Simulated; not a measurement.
# GaH₅O (built from SMILES [H][H].[OH][GaH2]): a reaction path by the nudged elastic band

What path joins these two structures, and how high does it climb? Both ends were relaxed at PBE0-D4 in triple zeta.

The runs use an electronic-structure code, Gaussian basis; PBE0-D4/def2-SVP.

23 further runs of the same task are left out: 1 that didn't finish, 22 set aside as unsound or not needed.

### Step 1. Where the work starts

The first end: 7 atoms, charge 0, spin multiplicity 1.

Atoms are counted from 1 here; the program's logs count them from 0.

Bond lengths: Ga1–O2 1.791 Å, Ga1–H3 1.556 Å, Ga1–H4 1.565 Å, O2–H7 0.959 Å, H5–H6 0.750 Å. Angles: O2–Ga1–H3 113.9°, O2–Ga1–H4 117.7°, H3–Ga1–H4 128.4°, Ga1–O2–H7 113.9°.

Geometry (Å):

```
Ga   -0.64416   -0.51076    0.20386
O    -1.12344    1.08433   -0.45498
H    -0.72314   -1.66904   -0.83205
H    -0.26476   -0.58809    1.72056
H     1.79201    0.15891   -0.68967
H     2.05734   -0.27064   -0.13568
H    -1.09374    1.79529    0.18795
```

The second end:

```
Ga    0.0974   -0.9343    0.2460
O    -0.3343    1.0697   -0.5455
H    -0.7774   -1.8014   -0.7275
H    -0.4481   -0.6027    1.6919
H     0.4903    1.4772   -0.8291
H     1.6542   -0.8231   -0.0035
H    -0.6820    1.6146    0.1677
```

### Step 2. The band at PBE0-D4/def2-SVP

neb/in.yaml reads:

```yaml
crystal:
  periodic: [false, false, false]
  atoms:
    - {symbol: Ga, position_ang: [-0.644162, -0.510763, 0.203863]}
    - {symbol: O, position_ang: [-1.123441, 1.084329, -0.454976]}
    - {symbol: H, position_ang: [-0.723143, -1.669039, -0.832049]}
    - {symbol: H, position_ang: [-0.264763, -0.588087, 1.720563]}
    - {symbol: H, position_ang: [1.792005, 0.158909, -0.689673]}
    - {symbol: H, position_ang: [2.057342, -0.270637, -0.135677]}
    - {symbol: H, position_ang: [-1.093736, 1.795289, 0.187949]}
basis:
  gaussian: {orbitals: def2-SVP}
hamiltonian: {xc: pbe0, dispersion: d4}
neb:
  images: 5
  climbing: true
  max_iterations: 40
  initial_path: idpp
  final_atoms:
    - {symbol: Ga, position_ang: [0.097355, -0.934315, 0.246001]}
    - {symbol: O, position_ang: [-0.334321, 1.069686, -0.545527]}
    - {symbol: H, position_ang: [-0.777403, -1.801357, -0.727472]}
    - {symbol: H, position_ang: [-0.448104, -0.602742, 1.691865]}
    - {symbol: H, position_ang: [0.490298, 1.477216, -0.829060]}
    - {symbol: H, position_ang: [1.654225, -0.823077, -0.003534]}
    - {symbol: H, position_ang: [-0.681951, 1.614590, 0.167727]}
```

On the command line:

```bash
dft run in.yaml --threads 2 --pin off --events-out ev --progress --plain --max-ram 4352MiB
```

Output:

```text
Functional definition: PBE0
  name "PBE0"
  cite "Adamo & Barone, J. Chem. Phys. 110, 6158 (1999) doi:10.1063/1.478522"
  cite "Perdew, Burke & Ernzerhof, Phys. Rev. Lett. 77, 3865 (1996) doi:10.1103/PhysRevLett.77.3865"
  parent pbe
  parameter a = 0.25
  parameter kappa = 0.804
  parameter beta = 0.06672455060314922
  exchange = (1 - a)*pbe_x(kappa = kappa, mu = beta*pi^2/3) + a*exact_x
  correlation = pbe_c(beta = beta)
748 factors; integrals over basis functions are off by at most 2.7e-4 eV
mean field evaluation 1: about -54483.4479 eV, gradient 5.3e1 eV
mean field evaluation 2: about -54458.1900 eV, gradient 1.2e2 eV
mean field evaluation 4: about -54488.3210 eV, gradient 5.3e0 eV
mean field evaluation 8: about -54488.3504 eV, gradient 1.2e-2 eV
mean field -54488.35039749 eV, -2002.4099435774 hartree, gradient 1.8e-5 eV, S^2 0.000000; 0 other end points of the search recorded, 0 dependent functions left out
the calculation of the forces begins
reference -54488.35042468 eV, -2002.4099445765 hartree; 22, 22 occupied and 49, 49 virtual orbitals, 748 factors
[... from here to the last solve, the lines of the solves are left out (102 solves) ...]
WARN: NEB end point (image 0): max|allowed force component| = 3.525e-1 eV/Å (the criterion of neb.relax_end_points is 1.000e-2). That is over neb.f_tol: it is no minimum, so the barrier can be far off. Relax it first
WARN: NEB end point (image 6): max|allowed force component| = 2.927e-1 eV/Å (the criterion of neb.relax_end_points is 1.000e-2). That is over neb.f_tol: it is no minimum, so the barrier can be far off. Relax it first
NEB iter   1: max|band force component| = 3.553e0 eV/Å  barrier→ = 3.8958 eV  barrier← = 4.1624 eV  Δτ_max = 0.2000 Å  (167 SCF iters)
NEB iter   2: max|band force component| = 4.432e0 eV/Å  barrier→ = 2.5473 eV  barrier← = 2.8140 eV  Δτ_max = 0.2000 Å  (136 SCF iters)
NEB iter   3: max|band force component| = 1.060e1 eV/Å  barrier→ = 1.6543 eV  barrier← = 1.9210 eV  Δτ_max = 0.1014 Å  (130 SCF iters)
NEB iter   4: max|band force component| = 2.570e0 eV/Å  barrier→ = 1.2362 eV  barrier← = 1.5029 eV  Δτ_max = 0.2000 Å  (125 SCF iters)
NEB iter   5: max|band force component| = 6.731e0 eV/Å  barrier→ = 0.7569 eV  barrier← = 1.0236 eV  Δτ_max = 0.1004 Å  (122 SCF iters)
NEB iter   6: max|band force component| = 4.951e0 eV/Å  barrier→ = 0.7704 eV  barrier← = 1.0371 eV  Δτ_max = 0.1902 Å  (113 SCF iters)
NEB iter   7: max|band force component| = 1.317e0 eV/Å  barrier→ = 0.7082 eV  barrier← = 0.9749 eV  Δτ_max = 0.1645 Å  (120 SCF iters)
NEB iter   8: max|band force component| = 5.319e-1 eV/Å  barrier→ = 0.5602 eV  barrier← = 0.8268 eV  Δτ_max = 0.0981 Å  (116 SCF iters)
NEB iter   9: max|band force component| = 7.159e-1 eV/Å  barrier→ = 0.6290 eV  barrier← = 0.8957 eV  CI = image 3  Δτ_max = 0.1704 Å  (111 SCF iters)
NEB iter  10: max|band force component| = 7.665e-1 eV/Å  barrier→ = 0.7982 eV  barrier← = 1.0649 eV  CI = image 3  Δτ_max = 0.0612 Å  (119 SCF iters)
NEB iter  11: max|band force component| = 2.075e-1 eV/Å  barrier→ = 0.7533 eV  barrier← = 1.0200 eV  CI = image 3  Δτ_max = 0.0269 Å  (113 SCF iters)
NEB iter  12: max|band force component| = 8.211e-2 eV/Å  barrier→ = 0.7551 eV  barrier← = 1.0217 eV  CI = image 3  Δτ_max = 0.0104 Å  (110 SCF iters)
752 factors; integrals over basis functions are off by at most 1.2e-3 eV
mean field -54488.05611240 eV, -2002.3991287999 hartree, gradient 9.7e-7 eV, S^2 0.000000; 0 other end points of the search recorded, 0 dependent functions left out
the calculation of the forces begins
reference -54488.05613895 eV, -2002.3991297755 hartree; 22, 22 occupied and 49, 49 virtual orbitals, 752 factors
NEB iter  13: max|band force component| = 3.384e-2 eV/Å  barrier→ = 0.7556 eV  barrier← = 1.0223 eV  CI = image 3  Δτ_max = 0.0000 Å  (826 SCF iters)
Total energy: -54487.66486871 eV, -2002.3847508592 hartree
Atom 0 at    -0.215857    -0.730546     0.257792 Å, force    -0.001640     0.005382     0.001377 eV/Å
Atom 1 at    -0.477358     1.014527    -0.599489 Å, force     0.017778    -0.028222     0.031540 eV/Å
Atom 2 at    -0.610725    -1.893434    -0.696809 Å, force    -0.000853     0.002692    -0.004513 eV/Å
Atom 3 at    -0.254829    -0.632523     1.816739 Å, force    -0.000279    -0.003213    -0.005468 eV/Å
Atom 4 at     0.787418     0.606375    -0.511416 Å, force    -0.024478     0.006720    -0.001186 eV/Å
Atom 5 at     1.433362    -0.103009    -0.278663 Å, force     0.005865     0.002906    -0.001110 eV/Å
Atom 6 at    -0.661910     1.738611     0.011846 Å, force     0.003607     0.013735    -0.020639 eV/Å
Dipole moment:    -0.025909     0.181748     0.234785 e Å
```

It took 3.3 min on 2 threads, shared host.

The last band:

```csv
image,path (Å),energy (kcal/mol),Ga1–H6 (Å),O2–H5 (Å),Ga1–O2 (Å),H5–H6 (Å)
0,0.00,0.0,2.73,3.07,1.79,0.75
1,0.57,0.2,2.60,2.51,1.79,0.76
2,1.14,4.5,2.22,1.95,1.82,0.78
3,1.72,17.4,1.84,1.33,1.96,0.99
4,2.19,1.8,1.65,1.01,2.13,1.51
5,2.67,-4.6,1.59,0.97,2.18,2.10
6,3.15,-6.1,1.58,0.96,2.20,2.71
```

The highest image, 3:

```xyz
7

Ga   -0.21586   -0.73055    0.25779
O    -0.47736    1.01453   -0.59949
H    -0.61072   -1.89343   -0.69681
H    -0.25483   -0.63252    1.81674
H     0.78742    0.60637   -0.51142
H     1.43336   -0.10301   -0.27866
H    -0.66191    1.73861    0.01185
```

### Step 3. Summary of results

```
                                                                       quantity                                                    value
                                                PBE0-D4/def2-SVP, 13 iterations  highest 17.4 kcal/mol (image 3), last end -6.1 kcal/mol
from earlier runs: barrier over the separately found saddle, CCSD(T)/def2-TZVPP                                            24.0 kcal/mol
```

**Reading.** The highest image lies 17.4 kcal/mol above the first end, and it climbed, so it estimates the saddle. The ends are not quite minima at this level (largest force component 0.35 eV/Å), so the heights are unreliable: relaxing the first end would lower it and raise the barrier above it. The highest image is 6.6 kcal/mol below the CCSD(T) barrier in triple zeta, which comes from separate runs on the saddle.
